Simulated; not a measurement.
**YSb: single points about a listed cell**

A set of self-consistent runs on YSb under moves of single atoms, random distortions, further strains and shifts, swapped elements, distortions that keep the symmetry, to map its energy surface near the listed cell.

The COD entry's cell or inner coordinates are ideal or old and differ from later refinements, so a difference from it is no clean test against experiment.

Computed with an electronic-structure code (DFT PBE, scalar-relativistic, plane waves, PAW, unless a step's input says otherwise).

1 further run of the same task is left out (set aside as unsound or not needed).

## 1. The starting structure

The structure is cubic, space group Fm-3m (No. 225). The conventional cell has a = 6.190 Å, b = 6.190 Å, c = 6.190 Å, α = 90.00°, β = 90.00°, γ = 90.00°. Y (site symmetry m-3m) has 6 Sb at 3.09 to 3.10 Å as nearest neighbours. Sb (site symmetry m-3m) has 6 Y at 3.09 to 3.10 Å as nearest neighbours.

Coordinates:

```cif
data_structure
_symmetry_space_group_name_H-M 'P 1'
_symmetry_Int_Tables_number 1
_cell_length_a 4.3770
_cell_length_b 4.3770
_cell_length_c 4.3770
_cell_angle_alpha 60.000
_cell_angle_beta 60.000
_cell_angle_gamma 60.000
_cell_volume 59.29
loop_
_atom_site_label
_atom_site_type_symbol
_atom_site_fract_x
_atom_site_fract_y
_atom_site_fract_z
_atom_site_occupancy
Y1 Y 0.50000 0.50000 0.50000 1
Sb1 Sb 0.00000 0.00000 0.00000 1
```

The structure comes from the Crystallography Open Database.

## 2. Random moves and strain, cell strained

The change: strain xx, yy, zz, yz, xz, xy = -0.6, -0.4, -0.9, +0.0, +0.5, -0.2 %; atoms moved by 0.06 Å root mean square, at most 0.06 Å.

The input, input.yaml:

```yaml
crystal:
  lattice:
    - [0.01012065, 3.0836104, 3.06668075]
    - [3.09255495, -0.00523055, 3.08203195]
    - [3.0717256, 3.07813225, 0.0155988]
  atoms:
    - { symbol: "Y", position: [0.5147124394, 0.4927059774, 0.4900210016] }
    - { symbol: Sb, position: [-0.0147124394, 0.0072940226, 0.0099789984] }
basis:
  ecutwfc: 420
kpoints:
  mp_grid: { grid: [10, 10, 10] }
hamiltonian:
  xc: pbe
scf:
  occupations: { method: gaussian, width: 0.1 }
output:
  forces: true
  stress: true
  eigenvalues: true
```

Command:

```bash
$ dft run input.yaml --threads 1 --pin off --max-ram 1331MiB --backend cpu --events-out ev --progress --plain --runs-dir out
```

The program printed, shortened:

```text
Warning: RAYON_NUM_THREADS=1 ignored (pool sized by the plan → 1); use --threads N
[...]
Pseudopotentials: kind: paw
Pseudopotential: Y, paw, valence charge 11, recommended cutoff 420 eV (normal), Y.paw
Pseudopotential: Sb, paw, valence charge 15, recommended cutoff 420 eV (normal), Sb.paw
Functional definition: PBE
[...]
Crystal: 2 atoms, lattice volume = 58.190 Å³
Basis set: ecut = 420 eV, 1139 PW (Γ), exchange–correlation on 60×60×60 points (8 copies of the dense FFT grid, shifted against one another)
Bands: 17, of which v1, the nominal top of the filled ones, is band 13 counted from 1 (12 counted from 0)
Symmetry: 1 space group operations
Space group: P1 (ITA 1), of the structure as read, at distance tolerance 3.9e-5 Å
k-points: 504 of 1000 (time reversal used)
[...]
SCF iter   1: F=—  HF=-10335.475664 eV  |F-HF|=—  |Δ(HF+E_count)|=         —  Δρ=1.10e-3  dr2=9.22e-4  ethr=1.77e-3  ⟨swp⟩=6.0  Hψ=42487  notcnv=0
[...]
SCF iter   6: F=-10335.474709 eV  HF=-10335.474709 eV  |F-HF|=9.64e-11  |Δ(HF+E_count)|=   7.38e-9  Δρ=5.85e-6  dr2=1.68e-8  ethr=3.85e-10  ⟨swp⟩=6.2  Hψ=35854  notcnv=0
[...]
SCF converged after 6 iterations
Free energy (F): -10335.474709 eV
[...]
E sigma→0 (E₀):  -10335.473602 eV
Entropy (-TS):   -0.002214 eV (-1.107 meV/atom)
Fermi energy:    10.340809 eV
[...]
--- Forces (eV/Å), atoms counted from 1 ---
  atom   1  Y      0.55615506    -0.14734507    -0.23130828
  atom   2  Sb    -0.55615358     0.14734557     0.23130950
[...]
--- Stress (GPa, compression-positive) ---
        2.415810       0.181200      -0.037114
        0.181200       1.302081      -0.048145
       -0.037114      -0.048145       2.167843
  P = ⅓ Tr σ = 1.9619 GPa (19.619 kbar)
--- Band table (eV; the first three rows and the last of 504) ---
  k-point 0: bands = ["-32.5417", "-17.7344", "-17.7313", "-17.6992", "-17.6981", "-17.6965", "-12.5157", "-12.5137", "-12.5118", "0.3513", "10.8071", "10.8223", "10.8675", "11.3506", "11.5418", "11.6320", "12.0286"]
[...]
```

It took 90 s on 1 thread of an x86-64 CPU, shared host; peak memory 0.77 GiB.

Sizes of the forces (eV/Å): Y1 0.62, Sb2 0.62.

## 3. Substitution of an element, cell strained: Sb → As, first probe

The change: As takes all sites of Sb, and lengths are scaled by 0.964 as a first guess of the size; strain xx, yy, zz, yz, xz, xy = +0.8, +0.8, +0.8, +0.0, +0.0, +0.0 %.

The input, input.yaml:

```yaml
crystal:
  lattice:
    - [0.0, 3.0072218489, 3.0072218489]
    - [3.0072218489, 0.0, 3.0072218489]
    - [3.0072218489, 3.0072218489, 0.0]
  atoms:
    - { symbol: "Y", position: [0.5, 0.5, 0.5] }
    - { symbol: As, position: [0.0, 0.0, 0.0] }
basis:
  ecutwfc: 420
kpoints:
  mp_grid: { grid: [6, 6, 6] }
hamiltonian:
  xc: pbe
scf:
  occupations: { method: gaussian, width: 0.1 }
output:
  forces: true
  stress: true
  eigenvalues: true
```

Command:

```bash
$ dft run input.yaml --threads 1 --pin off --max-ram 1331MiB --backend cpu --events-out ev --progress --plain --runs-dir out
```

The program printed, shortened:

```text
[...]
SCF converged after 6 iterations
Free energy (F): -8707.841508 eV
[...]
E sigma→0 (E₀):  -8707.841405 eV
Entropy (-TS):   -0.000205 eV (-0.103 meV/atom)
Fermi energy:    9.202414 eV
[...]
--- Forces (eV/Å), atoms counted from 1 ---
  atom   1  Y      0.00000000    -0.00000000    -0.00000000
  atom   2  As    -0.00000000     0.00000000     0.00000000
[...]
--- Stress (GPa, compression-positive) ---
       -6.013763       0.000000       0.000000
        0.000000      -6.013763      -0.000000
       -0.000000      -0.000000      -6.013763
  P = ⅓ Tr σ = -6.0138 GPa (-60.138 kbar)
--- Band table (eV; the first three rows and the last of 16) ---
  k-point 0: bands = ["-33.5728", "-25.1112", "-25.1112", "-25.1003", "-25.1003", "-25.1003", "-13.4870", "-13.4870", "-13.4870", "-1.3173", "9.6402", "9.6402", "9.6402", "10.6551", "10.6551", "10.6551", "11.2652"]
[...]
```

Run time: 3.8 s. Hardware: 1 thread of an x86-64 CPU, shared host; peak memory 0.33 GiB.

## 4. Substitution of an element, cell strained: Sb → As

Edit input.yaml of step 3 so:

```diff
@@ -11,3 +11,3 @@
 kpoints:
-  mp_grid: { grid: [6, 6, 6] }
+  mp_grid: { grid: [12, 12, 12] }
 hamiltonian:
```

Command:

```bash
$ dft run input.yaml --threads 1 --pin off --max-ram 1331MiB --backend cpu --events-out ev --progress --plain --runs-dir out
```

The program printed, shortened:

```text
Warning: RAYON_NUM_THREADS=1 ignored (pool sized by the plan → 1); use --threads N
[...]
[... 2 set-up lines as earlier in the session ...]
Pseudopotential: As, paw, valence charge 15, recommended cutoff 420 eV (normal), As.paw
[... 1 set-up line as earlier in the session ...]
[...]
Crystal: 2 atoms, lattice volume = 54.391 Å³
Basis set: ecut = 420 eV, 1067 PW (Γ), exchange–correlation on 60×60×60 points (8 copies of the dense FFT grid, shifted against one another)
Bands: 17, of which v1, the nominal top of the filled ones, is band 13 counted from 1 (12 counted from 0)
Symmetry: 48 space group operations
Space group: Fm-3m (ITA 225), of the structure as read, at distance tolerance 3.8e-5 Å
k-points: 72 of 1728
[...]
SCF iter   1: F=—  HF=-8707.844696 eV  |F-HF|=—  |Δ(HF+E_count)|=         —  Δρ=7.61e-4  dr2=3.54e-4  ethr=1.77e-3  ⟨swp⟩=6.0  Hψ=5552  notcnv=0
[...]
SCF iter   6: F=-8707.844218 eV  HF=-8707.844218 eV  |F-HF|=3.89e-10  |Δ(HF+E_count)|=   3.00e-8  Δρ=2.93e-6  dr2=3.08e-9  ethr=3.85e-10  ⟨swp⟩=4.4  Hψ=4131  notcnv=0
[...]
SCF converged after 6 iterations
Free energy (F): -8707.844218 eV
[...]
E sigma→0 (E₀):  -8707.843650 eV
Entropy (-TS):   -0.001136 eV (-0.568 meV/atom)
Fermi energy:    9.334190 eV
[...]
--- Forces (eV/Å), atoms counted from 1 ---
  atom   1  Y      0.00000000    -0.00000000     0.00000000
  atom   2  As     0.00000000    -0.00000000     0.00000000
[...]
--- Stress (GPa, compression-positive) ---
       -6.022928       0.000000      -0.000000
       -0.000000      -6.022928      -0.000000
       -0.000000      -0.000000      -6.022928
  P = ⅓ Tr σ = -6.0229 GPa (-60.229 kbar)
--- Band table (eV; the first three rows and the last of 72) ---
  k-point 0: bands = ["-33.5731", "-25.1126", "-25.1126", "-25.1018", "-25.1018", "-25.1018", "-13.4873", "-13.4873", "-13.4873", "-1.3183", "9.6393", "9.6393", "9.6393", "10.6550", "10.6550", "10.6550", "11.2649"]
[...]
```

Run time: 9.4 s. Hardware: 1 thread of an x86-64 CPU, shared host; peak memory 0.38 GiB.

## 5. Changing settings: basis.precision f64, eigensolver.kind davidson

Edit input.yaml of step 4 so:

```diff
@@ -10,2 +10,3 @@
   ecutwfc: 420
+  precision: f64
 kpoints:
@@ -16,5 +17,6 @@
   occupations: { method: gaussian, width: 0.1 }
+  eigensolver: { kind: davidson }
 output:
   forces: true
+  eigenvalues: true
   stress: true
-  eigenvalues: true
```

Command:

```bash
$ dft run input.yaml --threads 1 --pin off --max-ram 1331MiB --backend cpu --events-out ev --progress --plain --runs-dir out
```

The program printed, shortened:

```text
Warning: RAYON_NUM_THREADS=1 ignored (pool sized by the plan → 1); use --threads N
[...]
[... 4 set-up lines as earlier in the session ...]
[...]
Crystal: 2 atoms, lattice volume = 54.391 Å³
Basis set: ecut = 420 eV, 1067 PW (Γ), exchange–correlation on 60×60×60 points (8 copies of the dense FFT grid, shifted against one another)
Bands: 17, of which v1, the nominal top of the filled ones, is band 13 counted from 1 (12 counted from 0)
[... 2 set-up lines as earlier in the session ...]
k-points: 72 of 1728
[...]
SCF iter   1: F=—  HF=-8707.843860 eV  |F-HF|=—  |Δ(HF+E_count)|=         —  Δρ=6.78e-4  dr2=2.71e-4  ethr=1.77e-3  ⟨swp⟩=5.4  Hψ=4709  notcnv=0
[...]
SCF iter   6: F=-8707.844218 eV  HF=-8707.844218 eV  |F-HF|=2.21e-9  |Δ(HF+E_count)|=   1.43e-9  Δρ=2.51e-6  dr2=4.15e-9  ethr=9.47e-11  ⟨swp⟩=3.6  Hψ=2866  notcnv=0
[...]
SCF converged after 6 iterations
Free energy (F): -8707.844218 eV
[...]
E sigma→0 (E₀):  -8707.843650 eV
Entropy (-TS):   -0.001137 eV (-0.568 meV/atom)
Fermi energy:    9.334200 eV
[...]
--- Forces (eV/Å), atoms counted from 1 ---
  atom   1  Y      0.00000000    -0.00000000    -0.00000000
  atom   2  As     0.00000000    -0.00000000     0.00000000
[...]
--- Stress (GPa, compression-positive) ---
       -6.022953       0.000000      -0.000000
        0.000000      -6.022953       0.000000
       -0.000000      -0.000000      -6.022953
  P = ⅓ Tr σ = -6.0230 GPa (-60.230 kbar)
--- Band table (eV; the first three rows and the last of 72) ---
  k-point 0: bands = ["-33.5731", "-25.1126", "-25.1126", "-25.1017", "-25.1017", "-25.1017", "-13.4872", "-13.4872", "-13.4872", "-1.3183", "9.6393", "9.6393", "9.6393", "10.6550", "10.6550", "10.6550", "11.2649"]
[...]
```

Wall time 13 s (1 thread of an x86-64 CPU, shared host); peak memory 0.36 GiB.

```csv
run,ending,energy change,pressure (GPa),gap (eV),force (eV/Å),cycles,time
step 4,converged,0,-6.0,0.00,0.00,6,9.4 s
variant,converged,0.0 meV/atom,-6.0,0.00,0.00,6,13 s
```

Energy and cycle count are those of the reference, so the change (arithmetic precision and solver) left the result and the number of cycles as they were.

## 6. A distortion of lower symmetry

Against the listed cell: strain xx, yy, zz, yz, xz, xy = +3.7, +0.9, +4.1, +0.8, +0.0, +0.0 %; atoms moved by 0.06 Å root mean square, at most 0.06 Å.

The input, input.yaml:

```yaml
crystal:
  lattice:
    - [0.0, 3.1472436, 3.24588125]
    - [3.2104435, 0.0238315, 3.22204975]
    - [3.2104435, 3.1234121, 0.0238315]
  atoms:
    - { symbol: "Y", position: [0.4892317731, 0.5084826797, 0.4915173203] }
    - { symbol: Sb, position: [0.0107682269, -0.0084826797, 0.0084826797] }
basis:
  ecutwfc: 420
kpoints:
  mp_grid: { grid: [10, 10, 10] }
hamiltonian:
  xc: pbe
scf:
  occupations: { method: gaussian, width: 0.1 }
output:
  forces: true
  stress: true
  eigenvalues: true
```

Command:

```bash
$ dft run input.yaml --threads 1 --pin off --max-ram 1331MiB --backend cpu --events-out ev --progress --plain --runs-dir out
```

The program printed, shortened:

```text
Warning: RAYON_NUM_THREADS=1 ignored (pool sized by the plan → 1); use --threads N
[...]
[... 4 set-up lines as earlier in the session ...]
[...]
Crystal: 2 atoms, lattice volume = 64.615 Å³
Basis set: ecut = 420 eV, 1257 PW (Γ), exchange–correlation on 64×64×60 points (8 copies of the dense FFT grid, shifted against one another)
Bands: 17, of which v1, the nominal top of the filled ones, is band 13 counted from 1 (12 counted from 0)
Symmetry: 2 space group operations
Space group: Cm (ITA 8), of the structure as read, at distance tolerance 4.0e-5 Å
k-points: 282 of 1000 (time reversal used)
[...]
SCF iter   1: F=—  HF=-10335.410946 eV  |F-HF|=—  |Δ(HF+E_count)|=         —  Δρ=1.16e-3  dr2=5.66e-4  ethr=1.77e-3  ⟨swp⟩=5.9  Hψ=23329  notcnv=0
[...]
SCF iter   6: F=-10335.410347 eV  HF=-10335.410347 eV  |F-HF|=2.12e-9  |Δ(HF+E_count)|=   3.22e-8  Δρ=2.68e-6  dr2=6.05e-9  ethr=3.84e-10  ⟨swp⟩=3.0  Hψ=17428  notcnv=0
[...]
SCF converged after 6 iterations
Free energy (F): -10335.410347 eV
[...]
E sigma→0 (E₀):  -10335.409642 eV
Entropy (-TS):   -0.001410 eV (-0.705 meV/atom)
Fermi energy:    9.056592 eV
[...]
--- Forces (eV/Å), atoms counted from 1 ---
  atom   1  Y      0.00000000     0.54072840     0.04889122
  atom   2  Sb    -0.00000000    -0.54072637    -0.04889030
[...]
--- Stress (GPa, compression-positive) ---
       -4.675889       0.000000      -0.000000
        0.000000      -1.248671      -0.362665
       -0.000000      -0.362665      -4.922966
  P = ⅓ Tr σ = -3.6158 GPa (-36.158 kbar)
--- Band table (eV; the first three rows and the last of 282) ---
  k-point 0: bands = ["-34.2332", "-18.9658", "-18.9651", "-18.9425", "-18.9380", "-18.9372", "-14.1760", "-14.1732", "-14.1568", "-0.5597", "9.3653", "9.3943", "9.4768", "10.1603", "10.1858", "10.2074", "10.4926"]
[...]
```

Run time: 61 s. Hardware: 1 thread of an x86-64 CPU, shared host; peak memory 0.61 GiB.

Sizes of the forces (eV/Å): Y1 0.54, Sb2 0.54.

(Continued in part 2 of 2.)
